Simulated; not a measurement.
**AlGaAs2: an energy map of one atom**

The task, for AlGaAs2: map the energy of atom 1 (Al) over a plane.

Program: an electronic-structure code. Level of theory: DFT PBEsol, scalar-relativistic, plane waves, PAW. These are calculated values, not measurements.

1 further run of the same task is left out (set aside as unsound or not needed). Runs told in other sessions of the task aren't counted.

### Step 1. The starting structure

Symmetry: R3m, No. 160, trigonal system. The conventional cell has a = 4.009 Å, b = 4.009 Å, c = 19.633 Å, α = 90.00°, β = 90.00°, γ = 120.00°. Around Al (site symmetry 3m) lie 4 As at 2.45 to 2.46 Å. Ga (site symmetry 3m) is surrounded by 4 As at 2.45 to 2.46 Å. As (site symmetry 3m) is surrounded by 3 Ga at 2.46 Å and 1 Al at 2.46 Å. As (site symmetry 3m) is surrounded by 3 Al at 2.45 Å and 1 Ga at 2.45 Å.

As a file:

```xyz
4
Lattice="2.0043 1.1572 6.5443 -2.0043 1.1572 6.5443 0.0000 -2.3143 6.5443" Properties=species:S:1:pos:R:3 pbc="T T T"
Al    0.0000    0.0000   19.6284
Ga    0.0000    0.0000    9.8191
As    0.0000    0.0000    2.4541
As    0.0000    0.0000   12.2724
```

It goes back to an entry of the Materials Project, which need not be the stable form.

It is the result of an earlier relaxation at this level (volume 22.77 Å³/atom; gap on the mesh: 0.82 eV).

### Step 2. Zero of energy

The reference gives a free energy of -13895.2905 eV, pressure -0.02 GPa, largest force 0.004 eV/Å and gap on the mesh 0.82 eV. It was computed beforehand with the settings of the runs below.

### Step 3. Setting up an energy map of one atom

Atom 1 (Al) is moved by p along (1.000, 0.000, 0.000) and q along (0.000, 0.000, 1.000) (Å), all else fixed; its images in the other cells move with it. Points alike by symmetry are run once.

### Step 4. p = -0.200, q = -0.200

input.yaml reads:

```yaml
crystal:
  lattice:
    - [2.0042694188, 1.1571654885, 6.5443087553]
    - [-2.0042694188, 1.1571654885, 6.5443087553]
    - [0.0, -2.314330977, 6.5443087553]
  atoms:
    - { symbol: Al, position: [0.9396912522, 1.039478236, 0.9895847441] }
    - { symbol: Ga, position: [0.5001340216, 0.5001340216, 0.5001340216] }
    - { symbol: As, position: [0.1250009007, 0.1250009007, 0.1250009007] }
    - { symbol: As, position: [0.6250943651, 0.6250943651, 0.6250943651] }
basis:
  ecutwfc: 420
kpoints:
  mp_grid: { grid: [12, 12, 12] }
hamiltonian:
  xc: pbesol
scf:
  occupations: { method: gaussian, width: 0.05 }
output:
  forces: true
  stress: true
  eigenvalues: true
```

On the command line:

```bash
$ dft run input.yaml --threads 2 --pin off --max-ram 5120MiB --backend cpu --events-out ev --progress --plain --runs-dir out
```

What it wrote (excerpt; [...] marks lines left out):

```text
Warning: RAYON_NUM_THREADS=2 ignored (pool sized by the plan → 2); use --threads N
[...]
Pseudopotentials: kind: paw
Pseudopotential: Al, paw, valence charge 3, recommended cutoff 420 eV (normal), Al.paw
Pseudopotential: Ga, paw, valence charge 13, recommended cutoff 420 eV (normal), Ga.paw
Pseudopotential: As, paw, valence charge 15, recommended cutoff 420 eV (normal), As.paw
Functional definition: PBEsol
[...]
Crystal: 4 atoms, lattice volume = 91.068 Å³
Basis set: ecut = 420 eV, 1779 PW (Γ), FFT grids on a1−a3, a2−a3, a3, exchange–correlation on 54×54×96 points (8 copies of the dense FFT grid, shifted against one another)
Bands: 28, of which v1, the nominal top of the filled ones, is band 23 counted from 1 (22 counted from 0)
Symmetry: 1 space group operations
Space group: P1 (ITA 1), of the structure as read, at distance tolerance 4.5e-5 Å
k-points: 868 of 1728 (time reversal used)
[...]
SCF iter   1: F=—  HF=-13894.876993 eV  |F-HF|=—  |Δ(HF+E_count)|=         —  Δρ=3.00e-3  dr2=1.58e-2  ethr=1.77e-3  ⟨swp⟩=6.2  Hψ=107184  notcnv=0
[...]
SCF iter   7: F=-13894.870944 eV  HF=-13894.870944 eV  |F-HF|=3.42e-8  |Δ(HF+E_count)|=   3.92e-7  Δρ=6.49e-6  dr2=3.03e-8  ethr=2.17e-10  ⟨swp⟩=5.7  Hψ=102962  notcnv=0
[...]
SCF converged after 7 iterations
Free energy (F): -13894.870944 eV
[...]
E sigma→0 (E₀):  -13894.870944 eV
Fermi energy:    7.739373 eV
[...]
--- Forces (eV/Å), atoms counted from 1 ---
  atom   1  Al     2.45202640    -0.55248248     1.84121323
  atom   2  Ga     0.03959590    -0.00951487    -0.31817345
  atom   3  As    -0.14651211     0.00489756    -0.76539449
  atom   4  As    -2.34511528     0.55710061    -0.75766946
[...]
--- Stress (GPa, compression-positive) ---
        3.095298      -3.596083       1.485491
       -3.596085       2.336879      -0.570509
        1.485486      -0.570499      -1.654116
  P = ⅓ Tr σ = 1.2594 GPa (12.594 kbar)
--- Band table (eV; the first three rows and the last of 868) ---
  k-point 0: bands = ["-27.8661", "-27.8525", "-27.8408", "-27.8323", "-27.8290", "-27.5809", "-27.5800", "-27.5559", "-27.5550", "-27.5521", "-7.3748", "-7.3053", "-7.3042", "-7.2479", "-7.2433", "-5.2772", "-3.6790", "1.2358", "5.3411", "6.1715", "7.0839", "7.2120", "7.4019", "8.0769", [...]
[...]
```

It took 45 s on 2 threads of Intel Xeon 6975P-C (Granite Rapids), shared host; peak memory 1.8 GiB.

### Step 5. Point p = -0.200, q = 0.000

Changes to input.yaml since step 4:

```diff
@@ -6,3 +6,3 @@
   atoms:
-    - { symbol: Al, position: [0.9396912522, 1.039478236, 0.9895847441] }
+    - { symbol: Al, position: [0.9498782206, 1.0496652044, 0.9997717125] }
     - { symbol: Ga, position: [0.5001340216, 0.5001340216, 0.5001340216] }
```

On the command line:

```bash
$ dft run input.yaml --threads 2 --pin off --max-ram 5120MiB --backend cpu --events-out ev --progress --plain --runs-dir out
```

What it wrote (excerpt; [...] marks lines left out):

```text
Warning: RAYON_NUM_THREADS=2 ignored (pool sized by the plan → 2); use --threads N
[...]
Pseudopotentials: kind: paw
Pseudopotential: Al, paw, valence charge 3, recommended cutoff 420 eV (normal), Al.paw
Pseudopotential: Ga, paw, valence charge 13, recommended cutoff 420 eV (normal), Ga.paw
Pseudopotential: As, paw, valence charge 15, recommended cutoff 420 eV (normal), As.paw
Functional definition: PBEsol
[...]
Crystal: 4 atoms, lattice volume = 91.068 Å³
Basis set: ecut = 420 eV, 1779 PW (Γ), FFT grids on a1−a3, a2−a3, a3, exchange–correlation on 54×54×96 points (8 copies of the dense FFT grid, shifted against one another)
Bands: 28, of which v1, the nominal top of the filled ones, is band 23 counted from 1 (22 counted from 0)
Symmetry: 1 space group operations
Space group: P1 (ITA 1), of the structure as read, at distance tolerance 4.5e-5 Å
k-points: 868 of 1728 (time reversal used)
[...]
SCF iter   1: F=—  HF=-13895.109449 eV  |F-HF|=—  |Δ(HF+E_count)|=         —  Δρ=2.98e-3  dr2=1.48e-2  ethr=1.77e-3  ⟨swp⟩=6.2  Hψ=106575  notcnv=0
[...]
SCF iter   7: F=-13895.103855 eV  HF=-13895.103855 eV  |F-HF|=2.14e-8  |Δ(HF+E_count)|=   3.82e-7  Δρ=5.39e-6  dr2=2.42e-8  ethr=2.17e-10  ⟨swp⟩=5.5  Hψ=102676  notcnv=0
[...]
SCF converged after 7 iterations
Free energy (F): -13895.103855 eV
[...]
E sigma→0 (E₀):  -13895.103855 eV
Fermi energy:    7.615230 eV
[...]
--- Forces (eV/Å), atoms counted from 1 ---
  atom   1  Al     1.88352696    -0.41711344     0.29670244
  atom   2  Ga     0.04290870    -0.01116344     0.00836747
  atom   3  As    -0.11126503     0.00835909    -0.05318979
  atom   4  As    -1.81517578     0.41991982    -0.25189079
[...]
--- Stress (GPa, compression-positive) ---
        1.077017      -2.453650       1.652376
       -2.453649       0.477850      -0.566244
        1.652370      -0.566239       0.154886
  P = ⅓ Tr σ = 0.5699 GPa (5.699 kbar)
--- Band table (eV; the first three rows and the last of 868) ---
[... band rows left out ...]
[...]
```

Wall time 44 s (2 threads of Intel Xeon 6975P-C (Granite Rapids), shared host); peak memory 1.8 GiB.

### Step 6. At p = -0.200, q = 0.200

Changes to input.yaml since step 5:

```diff
@@ -6,3 +6,3 @@
   atoms:
-    - { symbol: Al, position: [0.9498782206, 1.0496652044, 0.9997717125] }
+    - { symbol: Al, position: [0.960065189, 1.0598521728, 1.0099586809] }
     - { symbol: Ga, position: [0.5001340216, 0.5001340216, 0.5001340216] }
```

On the command line:

```bash
$ dft run input.yaml --threads 2 --pin off --max-ram 5120MiB --backend cpu --events-out ev --progress --plain --runs-dir out
```

What it wrote (excerpt; [...] marks lines left out):

```text
[...]
SCF converged after 7 iterations
Free energy (F): -13894.900937 eV
[...]
E sigma→0 (E₀):  -13894.900925 eV
Entropy (-TS):   -0.000023 eV (-0.006 meV/atom)
Fermi energy:    7.665286 eV
[...]
--- Forces (eV/Å), atoms counted from 1 ---
  atom   1  Al     1.23162031    -0.29305565    -2.58803421
  atom   2  Ga     0.04192017    -0.01373892     0.36061098
  atom   3  As     0.03714849     0.01152260     1.64759107
  atom   4  As    -1.31069194     0.29527454     0.57980745
[...]
--- Stress (GPa, compression-positive) ---
       -0.533342      -1.402109       1.845959
       -1.402112      -1.023858      -0.482144
        1.845957      -0.482147       4.864246
  P = ⅓ Tr σ = 1.1023 GPa (11.023 kbar)
--- Band table (eV; the first three rows and the last of 868) ---
[...]
```

Wall time 44 s (2 threads of Intel Xeon 6975P-C (Granite Rapids), shared host); peak memory 1.8 GiB.

### Step 7. Point p = 0.000, q = -0.200

Changes to input.yaml since step 6:

```diff
@@ -6,3 +6,3 @@
   atoms:
-    - { symbol: Al, position: [0.960065189, 1.0598521728, 1.0099586809] }
+    - { symbol: Al, position: [0.9895847441, 0.9895847441, 0.9895847441] }
     - { symbol: Ga, position: [0.5001340216, 0.5001340216, 0.5001340216] }
```

On the command line:

```bash
$ dft run input.yaml --threads 2 --pin off --max-ram 5120MiB --backend cpu --events-out ev --progress --plain --runs-dir out
```

What it wrote (excerpt; [...] marks lines left out):

```text
Warning: RAYON_NUM_THREADS=2 ignored (pool sized by the plan → 2); use --threads N
[...]
Pseudopotentials: kind: paw
Pseudopotential: Al, paw, valence charge 3, recommended cutoff 420 eV (normal), Al.paw
Pseudopotential: Ga, paw, valence charge 13, recommended cutoff 420 eV (normal), Ga.paw
Pseudopotential: As, paw, valence charge 15, recommended cutoff 420 eV (normal), As.paw
Functional definition: PBEsol
[...]
Crystal: 4 atoms, lattice volume = 91.068 Å³
Basis set: ecut = 420 eV, 1779 PW (Γ), FFT grids on a1−a3, a2−a3, a3, exchange–correlation on 54×54×96 points (8 copies of the dense FFT grid, shifted against one another)
Bands: 28, of which v1, the nominal top of the filled ones, is band 23 counted from 1 (22 counted from 0)
Symmetry: 6 space group operations
Space group: R3m (ITA 160), of the structure as read, at distance tolerance 4.5e-5 Å
k-points: 189 of 1728 (time reversal used)
[...]
SCF iter   1: F=—  HF=-13895.119780 eV  |F-HF|=—  |Δ(HF+E_count)|=         —  Δρ=3.08e-3  dr2=1.68e-2  ethr=1.77e-3  ⟨swp⟩=6.2  Hψ=23277  notcnv=0
[...]
SCF iter   7: F=-13895.113518 eV  HF=-13895.113518 eV  |F-HF|=3.80e-8  |Δ(HF+E_count)|=   4.76e-7  Δρ=6.74e-6  dr2=3.17e-8  ethr=2.17e-10  ⟨swp⟩=5.8  Hψ=22474  notcnv=0
[...]
SCF converged after 7 iterations
Free energy (F): -13895.113518 eV
[...]
E sigma→0 (E₀):  -13895.113518 eV
Fermi energy:    7.736493 eV
[...]
--- Forces (eV/Å), atoms counted from 1 ---
  atom   1  Al     0.00000000    -0.00000000     1.58471296
  atom   2  Ga     0.00000000     0.00000000    -0.31755954
  atom   3  As     0.00000000     0.00000000    -0.75031316
  atom   4  As     0.00000000     0.00000000    -0.51686570
[...]
--- Stress (GPa, compression-positive) ---
        1.657623       0.000000       0.000000
        0.000000       1.657623      -0.000000
        0.000000      -0.000000      -1.871739
  P = ⅓ Tr σ = 0.4812 GPa (4.812 kbar)
--- Band table (eV; the first three rows and the last of 189) ---
[... band rows left out ...]
[...]
```

It took 9.7 s on 2 threads of Intel Xeon 6975P-C (Granite Rapids), shared host; peak memory 0.67 GiB.

### Step 8. At p = 0.000, q = 0.200

Changes to input.yaml since step 7:

```diff
@@ -6,3 +6,3 @@
   atoms:
-    - { symbol: Al, position: [0.9895847441, 0.9895847441, 0.9895847441] }
+    - { symbol: Al, position: [1.0099586809, 1.0099586809, 1.0099586809] }
     - { symbol: Ga, position: [0.5001340216, 0.5001340216, 0.5001340216] }
```

On the command line:

```bash
$ dft run input.yaml --threads 2 --pin off --max-ram 5120MiB --backend cpu --events-out ev --progress --plain --runs-dir out
```

What it wrote (excerpt; [...] marks lines left out):

```text
[...]
SCF converged after 7 iterations
Free energy (F): -13895.022887 eV
[...]
E sigma→0 (E₀):  -13895.022887 eV
Fermi energy:    7.508277 eV
[...]
--- Forces (eV/Å), atoms counted from 1 ---
  atom   1  Al     0.00000000     0.00000000    -2.94083989
  atom   2  Ga     0.00000000    -0.00000000     0.35172884
  atom   3  As     0.00000000    -0.00000000     1.77531620
  atom   4  As     0.00000000    -0.00000000     0.81377090
[...]
--- Stress (GPa, compression-positive) ---
       -1.369993       0.000000       0.000000
        0.000000      -1.369993      -0.000000
        0.000000      -0.000000       4.946987
  P = ⅓ Tr σ = 0.7357 GPa (7.357 kbar)
--- Band table (eV; the first three rows and the last of 189) ---
[...]
```

Wall time 9.5 s (2 threads of Intel Xeon 6975P-C (Granite Rapids), shared host); peak memory 0.67 GiB.

### Step 9. Point p = -0.200, q = -0.100

Changes to input.yaml since step 8:

```diff
@@ -6,3 +6,3 @@
   atoms:
-    - { symbol: Al, position: [1.0099586809, 1.0099586809, 1.0099586809] }
+    - { symbol: Al, position: [0.9447847364, 1.0445717202, 0.9946782283] }
     - { symbol: Ga, position: [0.5001340216, 0.5001340216, 0.5001340216] }
```

On the command line:

```bash
$ dft run input.yaml --threads 2 --pin off --max-ram 5120MiB --backend cpu --events-out ev --progress --plain --runs-dir out
```

What it wrote (excerpt; [...] marks lines left out):

```text
Warning: RAYON_NUM_THREADS=2 ignored (pool sized by the plan → 2); use --threads N
[...]
Pseudopotentials: kind: paw
Pseudopotential: Al, paw, valence charge 3, recommended cutoff 420 eV (normal), Al.paw
Pseudopotential: Ga, paw, valence charge 13, recommended cutoff 420 eV (normal), Ga.paw
Pseudopotential: As, paw, valence charge 15, recommended cutoff 420 eV (normal), As.paw
Functional definition: PBEsol
[...]
Crystal: 4 atoms, lattice volume = 91.068 Å³
Basis set: ecut = 420 eV, 1779 PW (Γ), FFT grids on a1−a3, a2−a3, a3, exchange–correlation on 54×54×96 points (8 copies of the dense FFT grid, shifted against one another)
Bands: 28, of which v1, the nominal top of the filled ones, is band 23 counted from 1 (22 counted from 0)
Symmetry: 1 space group operations
Space group: P1 (ITA 1), of the structure as read, at distance tolerance 4.5e-5 Å
k-points: 868 of 1728 (time reversal used)
[...]
SCF iter   1: F=—  HF=-13895.031651 eV  |F-HF|=—  |Δ(HF+E_count)|=         —  Δρ=3.01e-3  dr2=1.54e-2  ethr=1.77e-3  ⟨swp⟩=6.2  Hψ=106835  notcnv=0
[...]
SCF iter   7: F=-13895.025858 eV  HF=-13895.025858 eV  |F-HF|=2.85e-8  |Δ(HF+E_count)|=   4.11e-7  Δρ=5.89e-6  dr2=2.57e-8  ethr=2.17e-10  ⟨swp⟩=5.6  Hψ=102751  notcnv=0
[...]
SCF converged after 7 iterations
Free energy (F): -13895.025858 eV
[...]
E sigma→0 (E₀):  -13895.025858 eV
Fermi energy:    7.654108 eV
[...]
--- Forces (eV/Å), atoms counted from 1 ---
  atom   1  Al     2.17820563    -0.48458784     1.21224660
  atom   2  Ga     0.04148165    -0.01022706    -0.15790581
  atom   3  As    -0.13821132     0.00664344    -0.49576235
  atom   4  As    -2.08148256     0.48817346    -0.55859395
[...]
--- Stress (GPa, compression-positive) ---
        2.067500      -3.024186       1.588444
       -3.024186       1.392131      -0.580425
        1.588439      -0.580416      -1.009501
  P = ⅓ Tr σ = 0.8167 GPa (8.167 kbar)
--- Band table (eV; the first three rows and the last of 868) ---
[... band rows left out ...]
[...]
```

It took 47 s on 2 threads of Intel Xeon 6975P-C (Granite Rapids), shared host; peak memory 1.7 GiB.

### Step 10. Point p = -0.200, q = 0.100

Changes to input.yaml since step 9:

```diff
@@ -6,3 +6,3 @@
   atoms:
-    - { symbol: Al, position: [0.9447847364, 1.0445717202, 0.9946782283] }
+    - { symbol: Al, position: [0.9549717048, 1.0547586886, 1.0048651967] }
     - { symbol: Ga, position: [0.5001340216, 0.5001340216, 0.5001340216] }
@@ -22 +22,5 @@
   eigenvalues: true
+  write_density: true
+  write_potential: true
+  elf: true
+  volumetric_format: npy
```

On the command line:

```bash
$ dft run input.yaml --threads 2 --pin off --max-ram 5120MiB --backend cpu --events-out ev --progress --plain --runs-dir out
```

What it wrote (excerpt; [...] marks lines left out):

```text
[...]
SCF converged after 7 iterations
Free energy (F): -13895.074212 eV
[...]
E sigma→0 (E₀):  -13895.074212 eV
Fermi energy:    7.624680 eV
[...]
--- Forces (eV/Å), atoms counted from 1 ---
  atom   1  Al     1.56961161    -0.35253586    -0.94924089
  atom   2  Ga     0.04330302    -0.01231640     0.18112265
  atom   3  As    -0.05702989     0.01001462     0.63011061
  atom   4  As    -1.55588922     0.35484043     0.13799487
[...]
--- Stress (GPa, compression-positive) ---
        0.189619      -1.906443       1.719614
       -1.906444      -0.346173      -0.532126
        1.719608      -0.532128       2.023608
  P = ⅓ Tr σ = 0.6224 GPa (6.224 kbar)
--- Band table (eV; the first three rows and the last of 868) ---
[...]
```

It took 63 s on 2 threads of Intel Xeon 6975P-C (Granite Rapids), shared host; peak memory 1.7 GiB.

Density in a lattice plane of the grid's cell (edges 4.01 and 4.01 Å, at 0.015 of the third edge), which holds Al.

Ten even steps from '0' (0.03 e/Å³) to '9' (0.60 e/Å³):
```
001123332223333344432100
001123333333444455554211
111123333444555666655432
221222333445567777665543
322222233345678888766543
322111222334578999876543
221111112234567999876543
211110011123356789876543
211000000112235677776533
211000000011223456665432
210000000000122345555432
211000000000012234554432
211000000000011233444433
211000000000001123344433
221100000000001122333333
221110000000001112222222
222111000000001112111111
111211110000111122110000
011222111111112222210000
001122222222222333321000
```
Columns run along the first of these edges and rows up along the second, over one cell in 24 and 20 even steps from the bottom left corner. Atoms in the plane (fractional): Al at (0.95, 0.00).

ELF in the same plane.

Ten even steps from ' ' (0.03) to '@' (0.86):
```
..    ::++##%%%%##############%%@@@@@@##--    ..
      ..++##%%%%%%%%%%########%%%%@@@@@@%%==..  
      ::==##%%@@@@%%%%%%########%%@@@@@@@@%%++::
--....::==**%%%%@@@@%%%%##########%%@@@@@@@@%%**
**==----==++##%%%%%%%%%%####****####%%%%@@@@@@%%
##**==----==++**##%%%%%%####********####%%%%@@%%
##**==------==++**############********####%%%%%%
##**==--::::::--==++**##########******##########
**++==--::....::::--++****######################
**++--::....  ....::--==****####%%%%##########**
**==--::..        ..::--==**##%%%%%%%%%%%%%%####
**++--::..          ..::--++**##%%@@@@@@@@%%%%##
**++--::..            ..::--++##%%@@@@@@@@@@%%%%
##++==::..              ..::==++##%%@@@@@@@@%%%%
**++==::....            ..::--==++**##%%%%%%%%##
++====--::....      ......::::----============++
::::------::::........::::--------::....      ..
    ..------------------====++++==--..          
..    ::==++++++======++++++****##++--    ......
..    ::==**##**************##%%%%%%**--    ..::
```
Columns run along the first of these edges and rows up along the second, over one cell in 24 and 20 even steps from the bottom left corner. Atoms in the plane (fractional): Al at (0.95, 0.00).

Both are smooth fields of the valence electrons: close to the nuclei they are not physical.

The highest ELF values outside the cores: 0.92 on the Al–As line, 1.0 Å from Al; 0.78 on the As–Ga line, 1.1 Å from As.

### Step 11. At p = -0.100, q = -0.200

Changes to input.yaml since step 10:

```diff
@@ -6,3 +6,3 @@
   atoms:
-    - { symbol: Al, position: [0.9549717048, 1.0547586886, 1.0048651967] }
+    - { symbol: Al, position: [0.9646379981, 1.01453149, 0.9895847441] }
     - { symbol: Ga, position: [0.5001340216, 0.5001340216, 0.5001340216] }
@@ -22,5 +22 @@
   eigenvalues: true
-  write_density: true
-  write_potential: true
-  elf: true
-  volumetric_format: npy
```

On the command line:

```bash
$ dft run input.yaml --threads 2 --pin off --max-ram 5120MiB --backend cpu --events-out ev --progress --plain --runs-dir out
```

What it wrote (excerpt; [...] marks lines left out):

```text
[...]
SCF converged after 7 iterations
Free energy (F): -13895.053367 eV
[...]
E sigma→0 (E₀):  -13895.053367 eV
Fermi energy:    7.737448 eV
[...]
--- Forces (eV/Å), atoms counted from 1 ---
  atom   1  Al     1.20629736    -0.13629092     1.64785565
  atom   2  Ga     0.02015049    -0.00242246    -0.31767940
  atom   3  As    -0.07328510     0.00124862    -0.75416642
  atom   4  As    -1.15316623     0.13746519    -0.57603514
[...]
--- Stress (GPa, compression-positive) ---
        2.018932      -1.743152       0.713398
       -1.743147       1.821925      -0.140565
        0.713396      -0.140558      -1.818846
  P = ⅓ Tr σ = 0.6740 GPa (6.740 kbar)
--- Band table (eV; the first three rows and the last of 868) ---
  k-point 0: bands = ["-27.8550", "-27.8476", "-27.8407", "-27.8349", "-27.8320", "-27.5740", "-27.5735", "-27.5487", "-27.5484", "-27.5457", "-7.3658", "-7.2969", "-7.2964", "-7.2384", "-7.2360", "-5.2601", "-3.6632", "1.2398", "5.5538", "5.9831", "7.1230", "7.1875", "7.3874", "8.0875", [...]
[...]
```

Wall time 45 s (2 threads of Intel Xeon 6975P-C (Granite Rapids), shared host); peak memory 1.7 GiB.

(Continued in part 2 of 2.)
